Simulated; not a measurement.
# GeH₂Cl (quartet): PBE, r2SCAN, PBE0, B3LYP, wB97M-V over vertical spin and charge gaps, cc-pVTZ

Aim: run GeH₂Cl (quartet) with these functionals over vertical spin and charge gaps, and hold them against the top wave-function level at the same points.

Computed with an electronic-structure code, Gaussian basis. Level: cc-pVTZ, all electrons in the functionals.

The runs, in order: PBE, r2SCAN, PBE0, B3LYP, wB97M-V, at charge 0, quartet; charge 0, doublet; charge 0, sextet; charge 1, triplet; charge 1, quintet.

9 further runs of the same task are left out: 4 for a known fault of the program, 5 set aside as unsound or not needed.

### Step 1. The geometry

The geometry is a PBE0/def2-TZVP stationary point (not a proven minimum). No spin-orbit coupling is included. The filled d shell of Ge may be among the frozen orbitals whatever the setting's name suggests; the logs give the count.

4 atoms, charge 0, spin multiplicity 4.

Atoms are counted from 1 here; the program's logs count them from 0.

Bond lengths: Ge1–Cl2 2.208 Å, H3–H4 0.807 Å.

Coordinates:

```xyz
4
ClGeH2
Ge    0.0000    0.0002   -0.4111
Cl    0.0000    0.0001   -2.6192
H     0.0000    0.4035    1.5155
H     0.0000   -0.4039    1.5148
```

No dispersion term is added; wB97M-V holds VV10 nonlocal correlation. B3LYP takes the VWN-RPA correlation.

The geometry shown and the zero of energy belong to the point charge 0, quartet. The yardstick, UCCSD(T), and other wave-function levels (R restricted, U unrestricted, valence and pair active spaces) come from earlier runs.

### Step 2. PBE, charge 0, quartet

File in.yaml:

```yaml
crystal:
  periodic: [false, false, false]
  atoms:
    - {symbol: Ge, position_ang: [-0.000021, 0.000203, -0.411070]}
    - {symbol: Cl, position_ang: [-0.000013, 0.000140, -2.619191]}
    - {symbol: H, position_ang: [0.000017, 0.403546, 1.515482]}
    - {symbol: H, position_ang: [0.000017, -0.403889, 1.514779]}
basis:
  gaussian: {orbitals: cc-pVTZ}
magnetization: {spin_polarized: true, initial_magnetization: 3}
hamiltonian: {xc: {name: PBE}}
output: {orbitals: {seedname: orbitals}}
```

Run with:

```
$ dft run in.yaml --threads 2 --pin off --events-out ev --progress --plain --max-ram 16896MiB --backend cuda --devices 0, --max-vram 18GiB
```

The program printed, cut to the lines that bear on the results:

```text
Functional definition: PBE
  name "PBE"
  cite "Perdew, Burke & Ernzerhof, Phys. Rev. Lett. 77, 3865 (1996) doi:10.1103/PhysRevLett.77.3865"
  parent pbe
[...]
750 factors; their error is unknown
[...]
mean field -69057.46871205 eV, -2537.8151663343 hartree, gradient 3.8e-6 eV, S^2 3.752383; 2 other end points of the search recorded, 0 dependent functions left out
reference -69057.46874993 eV, -2537.8151677265 hartree; 27, 24 occupied and 78, 81 virtual orbitals, 750 factors
Total energy: -69057.46874993 eV, -2537.8151677265 hartree
```

It took 1.4 s on 1 × H100 (card shared with other runs) with 2 threads of AMD EPYC 7R13, shared host; peak host memory 0.79 GiB.

From the report: ⟨S²⟩ of the determinant 3.752 (pure quartet: 3.75).

### Step 3. PBE, charge 0, doublet

in.yaml, as its differences from that of step 2:

```diff
@@ -9,3 +9,3 @@
   gaussian: {orbitals: cc-pVTZ}
-magnetization: {spin_polarized: true, initial_magnetization: 3}
+magnetization: {spin_polarized: true, initial_magnetization: 1}
 hamiltonian: {xc: {name: PBE}}
```

Same command.

The program printed, cut to the lines that bear on the results:

```text
Functional definition: PBE
  name "PBE"
  cite "Perdew, Burke & Ernzerhof, Phys. Rev. Lett. 77, 3865 (1996) doi:10.1103/PhysRevLett.77.3865"
  parent pbe
[...]
750 factors; their error is unknown
[...]
mean field -69059.54332395 eV, -2537.8914069155 hartree, gradient 8.2e-6 eV, S^2 0.752719; 4 other end points of the search recorded, 0 dependent functions left out
reference -69059.54335830 eV, -2537.8914081776 hartree; 26, 25 occupied and 79, 80 virtual orbitals, 750 factors
Total energy: -69059.54335830 eV, -2537.8914081776 hartree
```

Wall time 2.5 s (1 × H100 (card shared with other runs) with 2 threads of AMD EPYC 7R13, shared host); peak host memory 0.8 GiB.

From the report: ⟨S²⟩ of the determinant 0.753 (pure doublet: 0.75).

From charge 0, quartet: -200.2 kJ/mol.

### Step 4. PBE, charge 0, sextet

in.yaml, as its differences from that of step 3:

```diff
@@ -9,3 +9,3 @@
   gaussian: {orbitals: cc-pVTZ}
-magnetization: {spin_polarized: true, initial_magnetization: 1}
+magnetization: {spin_polarized: true, initial_magnetization: 5}
 hamiltonian: {xc: {name: PBE}}
```

The command is unchanged.

The program printed, cut to the lines that bear on the results:

```text
Functional definition: PBE
  name "PBE"
  cite "Perdew, Burke & Ernzerhof, Phys. Rev. Lett. 77, 3865 (1996) doi:10.1103/PhysRevLett.77.3865"
  parent pbe
[...]
750 factors; their error is unknown
[...]
mean field -69049.00043729 eV, -2537.5039629767 hartree, gradient 4.9e-6 eV, S^2 8.754050; 9 other end points of the search recorded, 0 dependent functions left out
reference -69049.00047299 eV, -2537.5039642889 hartree; 28, 23 occupied and 77, 82 virtual orbitals, 750 factors
Total energy: -69049.00047299 eV, -2537.5039642889 hartree
```

Run time: 3 s. Hardware: 1 × H100 (card shared with other runs) with 2 threads of AMD EPYC 7R13, shared host; peak host memory 0.8 GiB.

From the report: ⟨S²⟩ of the determinant 8.754 (pure sextet: 8.75).

From charge 0, quartet: +817.1 kJ/mol.

### Step 5. PBE, charge 1, triplet

in.yaml, as its differences from that of step 4:

```diff
@@ -9,3 +9,4 @@
   gaussian: {orbitals: cc-pVTZ}
-magnetization: {spin_polarized: true, initial_magnetization: 5}
+total_charge: 1
+magnetization: {spin_polarized: true, initial_magnetization: 2}
 hamiltonian: {xc: {name: PBE}}
```

Same command.

The program printed, cut to the lines that bear on the results:

```text
Functional definition: PBE
  name "PBE"
  cite "Perdew, Burke & Ernzerhof, Phys. Rev. Lett. 77, 3865 (1996) doi:10.1103/PhysRevLett.77.3865"
  parent pbe
[...]
750 factors; their error is unknown
[...]
mean field -69049.81247329 eV, -2537.5338047494 hartree, gradient 1.4e-5 eV, S^2 2.004085; 7 other end points of the search recorded, 0 dependent functions left out
reference -69049.81250877 eV, -2537.5338060535 hartree; 26, 24 occupied and 79, 81 virtual orbitals, 750 factors
Total energy: -69049.81250877 eV, -2537.5338060535 hartree
```

It took 1.9 s on 1 × H100 (card shared with other runs) with 2 threads of AMD EPYC 7R13, shared host; peak host memory 0.8 GiB.

From the report: ⟨S²⟩ of the determinant 2.004 (pure triplet: 2.00).

From charge 0, quartet: +738.7 kJ/mol.

### Step 6. PBE, charge 1, quintet

in.yaml, as its differences from that of step 5:

```diff
@@ -10,3 +10,3 @@
 total_charge: 1
-magnetization: {spin_polarized: true, initial_magnetization: 2}
+magnetization: {spin_polarized: true, initial_magnetization: 4}
 hamiltonian: {xc: {name: PBE}}
```

Same command.

The program printed, cut to the lines that bear on the results:

```text
Functional definition: PBE
  name "PBE"
  cite "Perdew, Burke & Ernzerhof, Phys. Rev. Lett. 77, 3865 (1996) doi:10.1103/PhysRevLett.77.3865"
  parent pbe
[...]
750 factors; their error is unknown
[...]
mean field -69045.63057677 eV, -2537.3801228869 hartree, gradient 5.6e-6 eV, S^2 6.004004; 4 other end points of the search recorded, 0 dependent functions left out
reference -69045.63061440 eV, -2537.3801242698 hartree; 27, 23 occupied and 78, 82 virtual orbitals, 750 factors
Total energy: -69045.63061440 eV, -2537.3801242698 hartree
```

Wall time 2.3 s (1 × H100 (card shared with other runs) with 2 threads of AMD EPYC 7R13, shared host); peak host memory 0.8 GiB.

From the report: ⟨S²⟩ of the determinant 6.004 (pure quintet: 6.00).

From charge 0, quartet: +1142.2 kJ/mol.

### Step 7. r2SCAN, charge 0, quartet

in.yaml, as its differences from that of step 6:

```diff
@@ -9,5 +9,4 @@
   gaussian: {orbitals: cc-pVTZ}
-total_charge: 1
-magnetization: {spin_polarized: true, initial_magnetization: 4}
-hamiltonian: {xc: {name: PBE}}
-output: {orbitals: {seedname: orbitals}}
+magnetization: {spin_polarized: true, initial_magnetization: 3}
+hamiltonian: {xc: {name: r2SCAN}}
+output: {forces: true}
```

The command is unchanged.

The program printed:

```text
Functional definition: r2SCAN
  name "r2SCAN"
  cite "Furness, Kaplan, Ning, Perdew & Sun, J. Phys. Chem. Lett. 11, 8208 (2020) doi:10.1021/acs.jpclett.0c02405"
  cite "Furness, Kaplan, Ning, Perdew & Sun, J. Phys. Chem. Lett. 11, 9248 (2020) doi:10.1021/acs.jpclett.0c03077"
  parent r2scan
  parameter k0 = 0.174
  parameter k1 = 0.065
  parameter a1 = 4.9479
  exchange = r2scan_x(k0 = k0, k1 = k1, a1 = a1)
  correlation = r2scan_c
750 factors; their error is unknown
mean field evaluation 1: about -69069.6285 eV, gradient 1.0e1 eV
mean field evaluation 2: about -69069.9448 eV, gradient 8.2e0 eV
mean field evaluation 4: about -69070.2462 eV, gradient 1.4e0 eV
mean field evaluation 8: about -69070.2602 eV, gradient 3.2e-2 eV
mean field evaluation 16: about -69070.2468 eV, gradient 4.7e-5 eV
mean field -69070.24677175 eV, -2538.2847513672 hartree, gradient 4.7e-5 eV, S^2 3.755678; 0 other end points of the search recorded, 0 dependent functions left out
the calculation of the forces begins
reference -69070.24678422 eV, -2538.2847518254 hartree; 27, 24 occupied and 78, 81 virtual orbitals, 750 factors
Total energy: -69070.24678422 eV, -2538.2847518254 hartree
Atom 0 at    -0.000021     0.000203    -0.411070 Å, force     0.000050     0.000216     0.059960 eV/Å
Atom 1 at    -0.000013     0.000140    -2.619191 Å, force    -0.000023    -0.000009    -0.006674 eV/Å
Atom 2 at     0.000017     0.403546     1.515482 Å, force    -0.000014     0.034909    -0.027109 eV/Å
Atom 3 at     0.000017    -0.403889     1.514779 Å, force    -0.000014    -0.035117    -0.026178 eV/Å
Dipole moment:     0.000002    -0.000039     0.484267 e Å
```

Run time: 1.5 s. Hardware: 1 × H100 (card shared with other runs) with 2 threads of AMD EPYC 7R13, shared host; peak host memory 0.82 GiB.

From the report: ⟨S²⟩ of the determinant 3.756 (pure quartet: 3.75).

### Step 8. r2SCAN, charge 0, doublet

in.yaml, as its differences from that of step 7:

```diff
@@ -9,4 +9,3 @@
   gaussian: {orbitals: cc-pVTZ}
-magnetization: {spin_polarized: true, initial_magnetization: 3}
+magnetization: {spin_polarized: true, initial_magnetization: 1}
 hamiltonian: {xc: {name: r2SCAN}}
-output: {forces: true}
```

Launched as before.

The program printed, cut to the lines that bear on the results:

```text
Functional definition: r2SCAN
  name "r2SCAN"
  cite "Furness, Kaplan, Ning, Perdew & Sun, J. Phys. Chem. Lett. 11, 8208 (2020) doi:10.1021/acs.jpclett.0c02405"
  cite "Furness, Kaplan, Ning, Perdew & Sun, J. Phys. Chem. Lett. 11, 9248 (2020) doi:10.1021/acs.jpclett.0c03077"
  parent r2scan
[...]
750 factors; their error is unknown
[...]
mean field -69071.96436801 eV, -2538.3478718652 hartree, gradient 4.1e-6 eV, S^2 0.755549; 3 other end points of the search recorded, 0 dependent functions left out
reference -69071.96437993 eV, -2538.3478723035 hartree; 26, 25 occupied and 79, 80 virtual orbitals, 750 factors
Total energy: -69071.96437993 eV, -2538.3478723035 hartree
```

It took 1.7 s on 1 × H100 (card shared with other runs) with 2 threads of AMD EPYC 7R13, shared host; peak host memory 0.82 GiB.

From the report: ⟨S²⟩ of the determinant 0.756 (pure doublet: 0.75).

From charge 0, quartet: -165.7 kJ/mol.

### Step 9. r2SCAN, charge 0, sextet

in.yaml, as its differences from that of step 8:

```diff
@@ -9,3 +9,4 @@
   gaussian: {orbitals: cc-pVTZ}
-magnetization: {spin_polarized: true, initial_magnetization: 1}
+magnetization: {spin_polarized: true, initial_magnetization: 5}
 hamiltonian: {xc: {name: r2SCAN}}
+output: {forces: true}
```

Launched as before.

The program printed:

```text
Functional definition: r2SCAN
  name "r2SCAN"
  cite "Furness, Kaplan, Ning, Perdew & Sun, J. Phys. Chem. Lett. 11, 8208 (2020) doi:10.1021/acs.jpclett.0c02405"
  cite "Furness, Kaplan, Ning, Perdew & Sun, J. Phys. Chem. Lett. 11, 9248 (2020) doi:10.1021/acs.jpclett.0c03077"
  parent r2scan
  parameter k0 = 0.174
  parameter k1 = 0.065
  parameter a1 = 4.9479
  exchange = r2scan_x(k0 = k0, k1 = k1, a1 = a1)
  correlation = r2scan_c
750 factors; their error is unknown
mean field evaluation 1: about -69058.5503 eV, gradient 1.8e1 eV
mean field evaluation 2: about -69038.1026 eV, gradient 4.7e1 eV
mean field evaluation 4: about -69061.7657 eV, gradient 2.5e0 eV
mean field evaluation 8: about -69061.8134 eV, gradient 1.2e-1 eV
mean field evaluation 16: about -69061.7993 eV, gradient 3.1e-4 eV
mean field evaluation 32: about -69061.7920 eV, gradient 9.7e-2 eV
mean field evaluation 64: about -69061.7791 eV, gradient 7.0e-1 eV
mean field -69061.79930435 eV, -2537.9743126659 hartree, gradient 9.4e-6 eV, S^2 8.759241; 8 other end points of the search recorded, 0 dependent functions left out
the calculation of the forces begins
reference -69061.79931708 eV, -2537.9743131338 hartree; 28, 23 occupied and 77, 82 virtual orbitals, 750 factors
Total energy: -69061.79931708 eV, -2537.9743131338 hartree
Atom 0 at    -0.000021     0.000203    -0.411070 Å, force    -0.000141    -0.005735     3.780583 eV/Å
Atom 1 at    -0.000013     0.000140    -2.619191 Å, force     0.000055     0.001492    -6.294008 eV/Å
Atom 2 at     0.000017     0.403546     1.515482 Å, force     0.000043    -0.440831     1.263046 eV/Å
Atom 3 at     0.000017    -0.403889     1.514779 Å, force     0.000043     0.445074     1.250379 eV/Å
Dipole moment:     0.000009     0.000063    -0.290346 e Å
```

Wall time 4 s (1 × H100 (card shared with other runs) with 2 threads of AMD EPYC 7R13, shared host); peak host memory 0.83 GiB.

From the report: ⟨S²⟩ of the determinant 8.759 (pure sextet: 8.75).

From charge 0, quartet: +815.1 kJ/mol.

### Step 10. r2SCAN, charge 1, triplet

in.yaml, as its differences from that of step 9:

```diff
@@ -9,3 +9,4 @@
   gaussian: {orbitals: cc-pVTZ}
-magnetization: {spin_polarized: true, initial_magnetization: 5}
+total_charge: 1
+magnetization: {spin_polarized: true, initial_magnetization: 2}
 hamiltonian: {xc: {name: r2SCAN}}
```

Same command.

The program printed:

```text
Functional definition: r2SCAN
  name "r2SCAN"
  cite "Furness, Kaplan, Ning, Perdew & Sun, J. Phys. Chem. Lett. 11, 8208 (2020) doi:10.1021/acs.jpclett.0c02405"
  cite "Furness, Kaplan, Ning, Perdew & Sun, J. Phys. Chem. Lett. 11, 9248 (2020) doi:10.1021/acs.jpclett.0c03077"
  parent r2scan
  parameter k0 = 0.174
  parameter k1 = 0.065
  parameter a1 = 4.9479
  exchange = r2scan_x(k0 = k0, k1 = k1, a1 = a1)
  correlation = r2scan_c
750 factors; their error is unknown
mean field evaluation 1: about -69058.4669 eV, gradient 2.7e1 eV
mean field evaluation 2: about -68996.3296 eV, gradient 9.2e1 eV
mean field evaluation 4: about -69062.0370 eV, gradient 6.3e0 eV
mean field evaluation 8: about -69062.3077 eV, gradient 2.1e-1 eV
mean field evaluation 16: about -69062.2941 eV, gradient 6.8e-5 eV
mean field evaluation 32: about -69062.2866 eV, gradient 8.4e-1 eV
mean field -69062.29408481 eV, -2537.9924955124 hartree, gradient 6.4e-6 eV, S^2 2.008946; 6 other end points of the search recorded, 0 dependent functions left out
the calculation of the forces begins
reference -69062.29409738 eV, -2537.9924959743 hartree; 26, 24 occupied and 79, 81 virtual orbitals, 750 factors
Total energy: -69062.29409738 eV, -2537.9924959743 hartree
Atom 0 at    -0.000021     0.000203    -0.411070 Å, force    -0.000031     0.000176    -1.339491 eV/Å
Atom 1 at    -0.000013     0.000140    -2.619191 Å, force     0.000009     0.000070     0.936663 eV/Å
Atom 2 at     0.000017     0.403546     1.515482 Å, force     0.000011     0.187302     0.201062 eV/Å
Atom 3 at     0.000017    -0.403889     1.514779 Å, force     0.000011    -0.187547     0.201767 eV/Å
Dipole moment:     0.000007    -0.000030     0.859600 e Å
```

Run time: 2.2 s. Hardware: 1 × H100 (card shared with other runs) with 2 threads of AMD EPYC 7R13, shared host; peak host memory 0.82 GiB.

From the report: ⟨S²⟩ of the determinant 2.009 (pure triplet: 2.00).

From charge 0, quartet: +767.3 kJ/mol.

### Step 11. r2SCAN, charge 1, quintet

in.yaml, as its differences from that of step 10:

```diff
@@ -10,3 +10,3 @@
 total_charge: 1
-magnetization: {spin_polarized: true, initial_magnetization: 2}
+magnetization: {spin_polarized: true, initial_magnetization: 4}
 hamiltonian: {xc: {name: r2SCAN}}
```

The command is unchanged.

The program printed:

```text
Functional definition: r2SCAN
  name "r2SCAN"
  cite "Furness, Kaplan, Ning, Perdew & Sun, J. Phys. Chem. Lett. 11, 8208 (2020) doi:10.1021/acs.jpclett.0c02405"
  cite "Furness, Kaplan, Ning, Perdew & Sun, J. Phys. Chem. Lett. 11, 9248 (2020) doi:10.1021/acs.jpclett.0c03077"
  parent r2scan
  parameter k0 = 0.174
  parameter k1 = 0.065
  parameter a1 = 4.9479
  exchange = r2scan_x(k0 = k0, k1 = k1, a1 = a1)
  correlation = r2scan_c
750 factors; their error is unknown
mean field evaluation 1: about -69057.6929 eV, gradient 1.2e1 eV
mean field evaluation 2: about -69058.3093 eV, gradient 6.6e0 eV
mean field evaluation 4: about -69058.5028 eV, gradient 5.4e-1 eV
mean field evaluation 8: about -69058.4923 eV, gradient 3.0e-2 eV
mean field evaluation 16: about -69058.4923 eV, gradient 9.0e-6 eV
mean field evaluation 32: about -69058.4848 eV, gradient 8.7e-2 eV
mean field evaluation 64: about -69058.4815 eV, gradient 6.4e-2 eV
mean field -69058.49234890 eV, -2537.8527842946 hartree, gradient 4.1e-9 eV, S^2 6.008914; 4 other end points of the search recorded, 0 dependent functions left out
the calculation of the forces begins
reference -69058.49236165 eV, -2537.8527847632 hartree; 27, 23 occupied and 78, 82 virtual orbitals, 750 factors
Total energy: -69058.49236165 eV, -2537.8527847632 hartree
Atom 0 at    -0.000021     0.000203    -0.411070 Å, force     0.000044     0.000086     2.901016 eV/Å
Atom 1 at    -0.000013     0.000140    -2.619191 Å, force    -0.000011    -0.000020    -2.390437 eV/Å
Atom 2 at     0.000017     0.403546     1.515482 Å, force    -0.000016     0.211703    -0.255629 eV/Å
Atom 3 at     0.000017    -0.403889     1.514779 Å, force    -0.000016    -0.211769    -0.254950 eV/Å
Dipole moment:     0.000006    -0.000033     0.030153 e Å
```

Run time: 3.8 s. Hardware: 1 × H100 (card shared with other runs) with 2 threads of AMD EPYC 7R13, shared host; peak host memory 0.83 GiB.

From the report: ⟨S²⟩ of the determinant 6.009 (pure quintet: 6.00).

From charge 0, quartet: +1134.1 kJ/mol.

### Step 12. PBE0, charge 0, quartet

in.yaml, as its differences from that of step 11:

```diff
@@ -9,5 +9,4 @@
   gaussian: {orbitals: cc-pVTZ}
-total_charge: 1
-magnetization: {spin_polarized: true, initial_magnetization: 4}
-hamiltonian: {xc: {name: r2SCAN}}
-output: {forces: true}
+magnetization: {spin_polarized: true, initial_magnetization: 3}
+hamiltonian: {xc: {name: PBE0}}
+output: {forces: true, orbitals: {seedname: orbitals}}
```

Launched as before.

The program printed, cut to the lines that bear on the results:

```text
Functional definition: PBE0
  name "PBE0"
  cite "Adamo & Barone, J. Chem. Phys. 110, 6158 (1999) doi:10.1063/1.478522"
  cite "Perdew, Burke & Ernzerhof, Phys. Rev. Lett. 77, 3865 (1996) doi:10.1103/PhysRevLett.77.3865"
  parent pbe
[...]
833 factors; their error is unknown
[...]
mean field -69059.97161066 eV, -2537.9071461618 hartree, gradient 2.5e-5 eV, S^2 3.754521; 0 other end points of the search recorded, 0 dependent functions left out
[...]
Total energy: -69059.97163952 eV, -2537.9071472224 hartree
Atom 0 at    -0.000021     0.000203    -0.411070 Å, force     0.000049     0.000249     0.068657 eV/Å
Atom 1 at    -0.000013     0.000140    -2.619191 Å, force    -0.000023    -0.000001    -0.075382 eV/Å
Atom 2 at     0.000017     0.403546     1.515482 Å, force    -0.000013     0.005320     0.002778 eV/Å
Atom 3 at     0.000017    -0.403889     1.514779 Å, force    -0.000013    -0.005568     0.003947 eV/Å
Dipole moment:     0.000002    -0.000037     0.470976 e Å
```

Run time: 1.5 s. Hardware: 1 × H100 (card shared with other runs) with 2 threads of AMD EPYC 7R13, shared host; peak host memory 0.82 GiB.

From the report: ⟨S²⟩ of the determinant 3.755 (pure quartet: 3.75).

### Step 13. PBE0, charge 0, doublet

in.yaml, as its differences from that of step 12:

```diff
@@ -9,4 +9,4 @@
   gaussian: {orbitals: cc-pVTZ}
-magnetization: {spin_polarized: true, initial_magnetization: 3}
+magnetization: {spin_polarized: true, initial_magnetization: 1}
 hamiltonian: {xc: {name: PBE0}}
-output: {forces: true, orbitals: {seedname: orbitals}}
+output: {orbitals: {seedname: orbitals}}
```

The command is unchanged.

The program printed, cut to the lines that bear on the results:

```text
Functional definition: PBE0
  name "PBE0"
  cite "Adamo & Barone, J. Chem. Phys. 110, 6158 (1999) doi:10.1063/1.478522"
  cite "Perdew, Burke & Ernzerhof, Phys. Rev. Lett. 77, 3865 (1996) doi:10.1103/PhysRevLett.77.3865"
  parent pbe
[...]
833 factors; their error is unknown
[...]
mean field -69061.87409098 eV, -2537.9770610239 hartree, gradient 9.1e-6 eV, S^2 0.753960; 4 other end points of the search recorded, 0 dependent functions left out
reference -69061.87411717 eV, -2537.9770619865 hartree; 26, 25 occupied and 79, 80 virtual orbitals, 833 factors
Total energy: -69061.87411717 eV, -2537.9770619865 hartree
```

Run time: 1.6 s. Hardware: 1 × H100 (card shared with other runs) with 2 threads of AMD EPYC 7R13, shared host; peak host memory 0.81 GiB.

From the report: ⟨S²⟩ of the determinant 0.754 (pure doublet: 0.75).

From charge 0, quartet: -183.6 kJ/mol.

(Continued in part 2 of 3.)
